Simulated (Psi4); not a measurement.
# C2H5Br (SMILES CCBr): HF/6-31G(d) (spherical functions)

What is the vertical singlet–triplet gap of C2H5Br at HF/6-31G* (spherical functions)? 

The calculation is run with Psi4 1.11.

**Measured values to compare with.**

NIST CCCBDB quotes, for the gas: dipole moment 2.03 D.

The results are compared with them further down.

## (1) The structure to begin with

C2H5Br: 8 atoms, total charge 0, spin state singlet. SMILES: `CCBr`. The coordinates come from a PBE0-D4/def2-TZVP relaxation.

Bond lengths: C1–C2 1.506 Å, C2–Br3 1.950 Å, C1–H4 1.095 Å, C1–H5 1.091 Å, C1–H6 1.091 Å, C2–H7 1.088 Å, C2–H8 1.088 Å. Some angles: C1–C2–Br3 111.6°, C1–C2–H7 112.5°, C1–C2–H8 112.5°, Br3–C2–H7 105.3°, Br3–C2–H8 105.3°, C2–C1–H4 109.4°, C2–C1–H5 111.3°, C2–C1–H6 111.3°, H7–C2–H8 109.2°, H4–C1–H5 108.3°.

## (2) Energy and gradient at HF/6-31G(d) (spherical functions)

input.json

```json
{
 "schema_name": "qcschema_input",
 "schema_version": 1,
 "molecule": {
  "schema_name": "qcschema_molecule",
  "schema_version": 2,
  "symbols": ["C", "C", "Br", "H", "H", "H", "H", "H"],
  "geometry": [-0.81088148, 1.11512739, -0.62134195, 0.45920345, -1.20791294, 0.42046406, 3.76905876, -0.42216482, 1.83756968, -2.65733288, 0.59790935, -1.39707452, 0.30783639, 1.96607106, -2.12915442, -1.10133239, 2.5309102, 0.84848703, 0.81031456, -2.62728623, -1.02517642, -0.60263366, -2.06093531, 1.96077983],
  "molecular_charge": 0,
  "molecular_multiplicity": 1,
  "fix_symmetry": "c1"
 },
 "driver": "gradient",
 "model": {
  "method": "hf",
  "basis": "6-31G*"
 },
 "keywords": {
  "puream": true,
  "e_convergence": 1e-09,
  "d_convergence": 1e-08,
  "scf_type": "pk",
  "scf_properties": ["DIPOLE", "MAYER_INDICES", "LOWDIN_CHARGES"]
 }
}
```

Command:

```
$ psi4 --qcschema input.json -n 1 --memory 1600MB
```

stdout:

```text
[...]
  Running in c1 symmetry.
[...]
  Nuclear repulsion =  164.590838577800611
[...]
  Multiplicity = 1
[...]
  Nalpha       = 26
  Nbeta        = 26
[...]
    Number of basis functions: 70
[...]
   @RHF iter   1: -2650.53429727688899   -2.01075e+00   1.61230e-02 ADIIS/DIIS
[...]
   @RHF iter  11: -2650.75063769802773   -3.18323e-12   8.49813e-09 DIIS
[...]
    Orbital Energies [Eh]
    ---------------------
    Doubly Occupied:
       1A   -489.999628     2A    -65.178553     3A    -58.537246
       4A    -58.535749     5A    -58.535744     6A    -11.292012
       7A    -11.234063     8A     -9.837500     9A     -7.450029
      10A     -7.441614    11A     -7.441554    12A     -3.170342
      13A     -3.166641    14A     -3.166601    15A     -3.157417
      16A     -3.157414    17A     -1.091042    18A     -0.972320
      19A     -0.839549    20A     -0.649985    21A     -0.604451
      22A     -0.559982    23A     -0.527848    24A     -0.475498
      25A     -0.396840    26A     -0.395940
[...]
  @RHF Final Energy: -2650.75063769802773
   => Energetics <=
    Nuclear Repulsion Energy =            164.5908385778006107
    One-Electron Energy =               -4015.0518322525122130
    Two-Electron Energy =                1199.7103559766840135
    Total Energy =                      -2650.7506376980272762
[...]
 Multipole Moments:
 ------------------------------------------------------------------------------------
     Multipole            Electronic (a.u.)      Nuclear  (a.u.)        Total (a.u.)
 ------------------------------------------------------------------------------------
 L = 1.  Multiply by 2.5417464519 to convert [e a0] to [Debye]
 Dipole X            :         12.2300036          -13.1011486           -0.8711451
 Dipole Y            :         -1.5934711            1.4606994           -0.1327717
 Dipole Z            :          6.0895985           -6.4766441           -0.3870456
 Magnitude           :                                                    0.9624585
[...]
  -Total Gradient:
     Atom            X                  Y                   Z
    ------   -----------------  -----------------  -----------------
       1        0.005745043464    -0.009689801751     0.004540526033
       2        0.002515503415     0.014045200053    -0.001452469001
       3       -0.004952063055    -0.000995892539    -0.002156749728
       4       -0.004797020440    -0.001256513615    -0.002032745465
       5        0.003155162402     0.002165996488    -0.003943801459
       6       -0.000618544104     0.003678771634     0.004041535960
       7        0.002054961227    -0.005005650738    -0.004952507542
       8       -0.003103043003    -0.002942109531     0.005956211170
[...]
```

The result, in JSON:

```text
{
 "driver": "gradient",
 "model": {
  "method": "hf",
  "basis": "6-31G*"
 },
 "success": true,
 "return_result": [0.00574504346393355, -0.009689801751233323, 0.0045405260332379155, 0.0025155034145485297, 0.0140452000527789, -0.001452469001150803, -0.004952063055248007, -0.0009958925386187693, -0.002156749728048031, -0.004797020439673616, -0.0012565136150810285, -0.002032745464690705, 0.0031551624017664426, 0.0021659964878450316, -0.00394380145890999, -0.0006185441038661088, 0.003678771634101574, 0.0040415359600710354, 0.0020549612267724143, -0.005005650737624351, -0.004952507541937323, -0.0031030430031670497, -0.002942109530815404, 0.005956211170373593],
 "properties": {
  "calcinfo_nbasis": 70,
  "calcinfo_nmo": 70,
  "calcinfo_nalpha": 26,
  "calcinfo_nbeta": 26,
  "calcinfo_natom": 8,
  "nuclear_repulsion_energy": 164.5908385778006,
  "return_energy": -2650.7506376980277,
  "return_gradient": [0.00574504346393355, -0.009689801751233323, 0.0045405260332379155, 0.0025155034145485297, 0.0140452000527789, -0.001452469001150803, -0.004952063055248007, -0.0009958925386187693, -0.002156749728048031, -0.004797020439673616, -0.0012565136150810285, -0.002032745464690705, 0.0031551624017664426, 0.0021659964878450316, -0.00394380145890999, -0.0006185441038661088, 0.003678771634101574, 0.0040415359600710354, 0.0020549612267724143, -0.005005650737624351, -0.004952507541937323, -0.0031030430031670497, -0.002942109530815404, 0.005956211170373593],
  "scf_one_electron_energy": -4015.051832252512,
  "scf_two_electron_energy": 1199.710355976684,
  "scf_dipole_moment": [-0.871145078162737, -0.132771687315969, -0.3870456280263035],
  "scf_total_energy": -2650.7506376980277,
  "scf_total_gradient": [0.00574504346393355, -0.009689801751233323, 0.0045405260332379155, 0.0025155034145485297, 0.0140452000527789, -0.001452469001150803, -0.004952063055248007, -0.0009958925386187693, -0.002156749728048031, -0.004797020439673616, -0.0012565136150810285, -0.002032745464690705, 0.0031551624017664426, 0.0021659964878450316, -0.00394380145890999, -0.0006185441038661088, 0.003678771634101574, 0.0040415359600710354, 0.0020549612267724143, -0.005005650737624351, -0.004952507541937323, -0.0031030430031670497, -0.002942109530815404, 0.005956211170373593],
  "scf_iterations": 11
 }
}
```

It took 3.6 s on 1 thread of AMD EPYC 9R45 (Zen 5), shared host; peak memory 0.25 GiB.

## (3) The triplet, same level

c2h5br.json

```json
{
  "schema_name": "qcschema_input",
  "schema_version": 1,
  "molecule": {
    "schema_name": "qcschema_molecule",
    "schema_version": 2,
    "symbols": ["C", "C", "Br", "H", "H", "H", "H", "H"],
    "geometry": [-0.81088148, 1.11512739, -0.62134195, 0.45920345, -1.20791294, 0.42046406, 3.76905876, -0.42216482, 1.83756968, -2.65733288, 0.59790935, -1.39707452, 0.30783639, 1.96607106, -2.12915442, -1.10133239, 2.5309102, 0.84848703, 0.81031456, -2.62728623, -1.02517642, -0.60263366, -2.06093531, 1.96077983],
    "molecular_charge": 0,
    "molecular_multiplicity": 3,
    "fix_symmetry": "c1",
    "fix_com": true,
    "fix_orientation": true
  },
  "driver": "gradient",
  "model": {
    "method": "scf",
    "basis": "6-31G*"
  },
  "keywords": {
    "reference": "uhf",
    "puream": true,
    "e_convergence": 1e-09,
    "d_convergence": 1e-08,
    "scf_type": "pk",
    "maxiter": 200
  }
}
```

Command:

```
$ psi4 --qcschema c2h5br.json -n 1 --memory 1600MB
```

stdout:

```text
[...]
  Running in c1 symmetry.
[...]
  Nuclear repulsion =  164.590838577800611
[...]
  Multiplicity = 3
[...]
  Nalpha       = 27
  Nbeta        = 25
[...]
    Number of basis functions: 70
[...]
   @UHF iter   1: -2650.25714211815966   -1.73359e+00   1.61608e-02 ADIIS/DIIS
[...]
   @UHF iter  16: -2650.54346961062038   -5.00222e-12   7.78291e-09 DIIS
[...]
   @S^2 Observed:                2.016115881E+00
[...]
    Orbital Energies [Eh]
    ---------------------
    Alpha Occupied:
       1A   -490.063261     2A    -65.240283     3A    -58.603057
       4A    -58.597875     5A    -58.595676     6A    -11.208677
       7A    -11.202793     8A     -9.903788     9A     -7.525461
      10A     -7.506276    11A     -7.501039    12A     -3.239100
      13A     -3.233958    14A     -3.229931    15A     -3.219094
      16A     -3.217289    17A     -1.129983    18A     -0.999918
      19A     -0.840401    20A     -0.631940    21A     -0.615750
      22A     -0.546663    23A     -0.534589    24A     -0.506831
      25A     -0.482197    26A     -0.448276    27A     -0.187348
    Alpha Virtual:
[...]
  @UHF Final Energy: -2650.54346961062038
   => Energetics <=
    Nuclear Repulsion Energy =            164.5908385778006107
    One-Electron Energy =               -4013.4959192616151995
    Two-Electron Energy =                1198.3616110731941262
    Total Energy =                      -2650.5434696106203774
  UHF NO Occupations:
  HONO-2 :   25  A 1.9963185
  HONO-1 :   26  A 1.0000000
[...]
 Multipole Moments:
 ------------------------------------------------------------------------------------
     Multipole            Electronic (a.u.)      Nuclear  (a.u.)        Total (a.u.)
 ------------------------------------------------------------------------------------
 L = 1.  Multiply by 2.5417464519 to convert [e a0] to [Debye]
 Dipole X            :       -126.7674157          126.5638404           -0.2035753
 Dipole Y            :         14.8496313          -14.9258129           -0.0761816
 Dipole Z            :        -61.4494173           61.3675330           -0.0818844
 Magnitude           :                                                    0.2322748
[...]
  -Total Gradient:
     Atom            X                  Y                   Z
    ------   -----------------  -----------------  -----------------
       1        0.011708967600     0.000890064549     0.005356803666
       2        0.128724651885     0.032339473732     0.054789002035
       3       -0.140152438943    -0.031222427990    -0.060394250474
       4       -0.003237987354    -0.007816134606    -0.000050534216
       5        0.002200191123     0.000178444374    -0.002158087673
       6       -0.000175364189     0.001131351544     0.002873906464
       7        0.000960832320     0.002052394226    -0.001262788411
       8       -0.000028852763     0.002446834215     0.000845948571
[...]
```

The result, in JSON:

```text
{
 "driver": "gradient",
 "model": {
  "method": "scf",
  "basis": "6-31G*"
 },
 "success": true,
 "return_result": [0.0117089676003094, 0.0008900645487520259, 0.005356803665510161, 0.12872465188528148, 0.03233947373175944, 0.054789002035484605, -0.14015243894296975, -0.031222427990089625, -0.06039425047407743, -0.0032379873542772164, -0.00781613460605822, -5.053421649692247e-05, 0.0022001911230914994, 0.00017844437411469738, -0.002158087673434672, -0.00017536418885737148, 0.0011313515440799504, 0.0028739064642587797, 0.0009608323204069388, 0.00205239422580758, -0.0012627884106073684, -2.8852762824410627e-05, 0.002446834215367011, 0.0008459485705512859],
 "properties": {
  "calcinfo_nbasis": 70,
  "calcinfo_nmo": 70,
  "calcinfo_nalpha": 27,
  "calcinfo_nbeta": 25,
  "calcinfo_natom": 8,
  "nuclear_repulsion_energy": 164.5908385778006,
  "return_energy": -2650.5434696106204,
  "return_gradient": [0.0117089676003094, 0.0008900645487520259, 0.005356803665510161, 0.12872465188528148, 0.03233947373175944, 0.054789002035484605, -0.14015243894296975, -0.031222427990089625, -0.06039425047407743, -0.0032379873542772164, -0.00781613460605822, -5.053421649692247e-05, 0.0022001911230914994, 0.00017844437411469738, -0.002158087673434672, -0.00017536418885737148, 0.0011313515440799504, 0.0028739064642587797, 0.0009608323204069388, 0.00205239422580758, -0.0012627884106073684, -2.8852762824410627e-05, 0.002446834215367011, 0.0008459485705512859],
  "scf_one_electron_energy": -4013.495919261615,
  "scf_two_electron_energy": 1198.3616110731941,
  "scf_dipole_moment": [-0.2035752981288539, -0.07618163192919347, -0.0818843706787149],
  "scf_total_energy": -2650.5434696106204,
  "scf_total_gradient": [0.0117089676003094, 0.0008900645487520259, 0.005356803665510161, 0.12872465188528148, 0.03233947373175944, 0.054789002035484605, -0.14015243894296975, -0.031222427990089625, -0.06039425047407743, -0.0032379873542772164, -0.00781613460605822, -5.053421649692247e-05, 0.0022001911230914994, 0.00017844437411469738, -0.002158087673434672, -0.00017536418885737148, 0.0011313515440799504, 0.0028739064642587797, 0.0009608323204069388, 0.00205239422580758, -0.0012627884106073684, -2.8852762824410627e-05, 0.002446834215367011, 0.0008459485705512859],
  "scf_iterations": 16
 }
}
```

Wall time 3.9 s (1 thread of AMD EPYC 9R45 (Zen 5), shared host); peak memory 0.25 GiB.

## (4) What came out

Level: HF/6-31G* (spherical functions).

| quantity | value |
| --- | --- |
| singlet: total energy | -2650.75064 Eh |
| singlet: dipole moment | 2.45 D |
| singlet: HOMO energy | -10.77 eV |
| singlet: LUMO energy | 4.27 eV |
| singlet: HOMO–LUMO gap | 15.04 eV |
| singlet: largest force on an atom | 0.738 eV/Å |
| triplet: total energy | -2650.54347 Eh |
| triplet: dipole moment | 0.59 D |
| triplet: HOMO energy (highest over α and β) | -5.10 eV |
| triplet: LUMO energy (lowest over α and β) | -1.21 eV |
| triplet: ⟨S²⟩ | 2.016 |
| triplet: largest force on an atom | 8.010 eV/Å |
| vertical energy of the triplet above the singlet | 5.637 eV |

**Reading.** At this shape the triplet lies 5.64 eV (544 kJ/mol) above the singlet. The largest force (singlet) is 0.74 eV/Å: the shape isn't a stationary point for this species at this level. At HF/6-31G*: Experiment gives 2.03 D for the dipole moment (NIST CCCBDB), so the computed value is 0.42 D (21 %) too high.
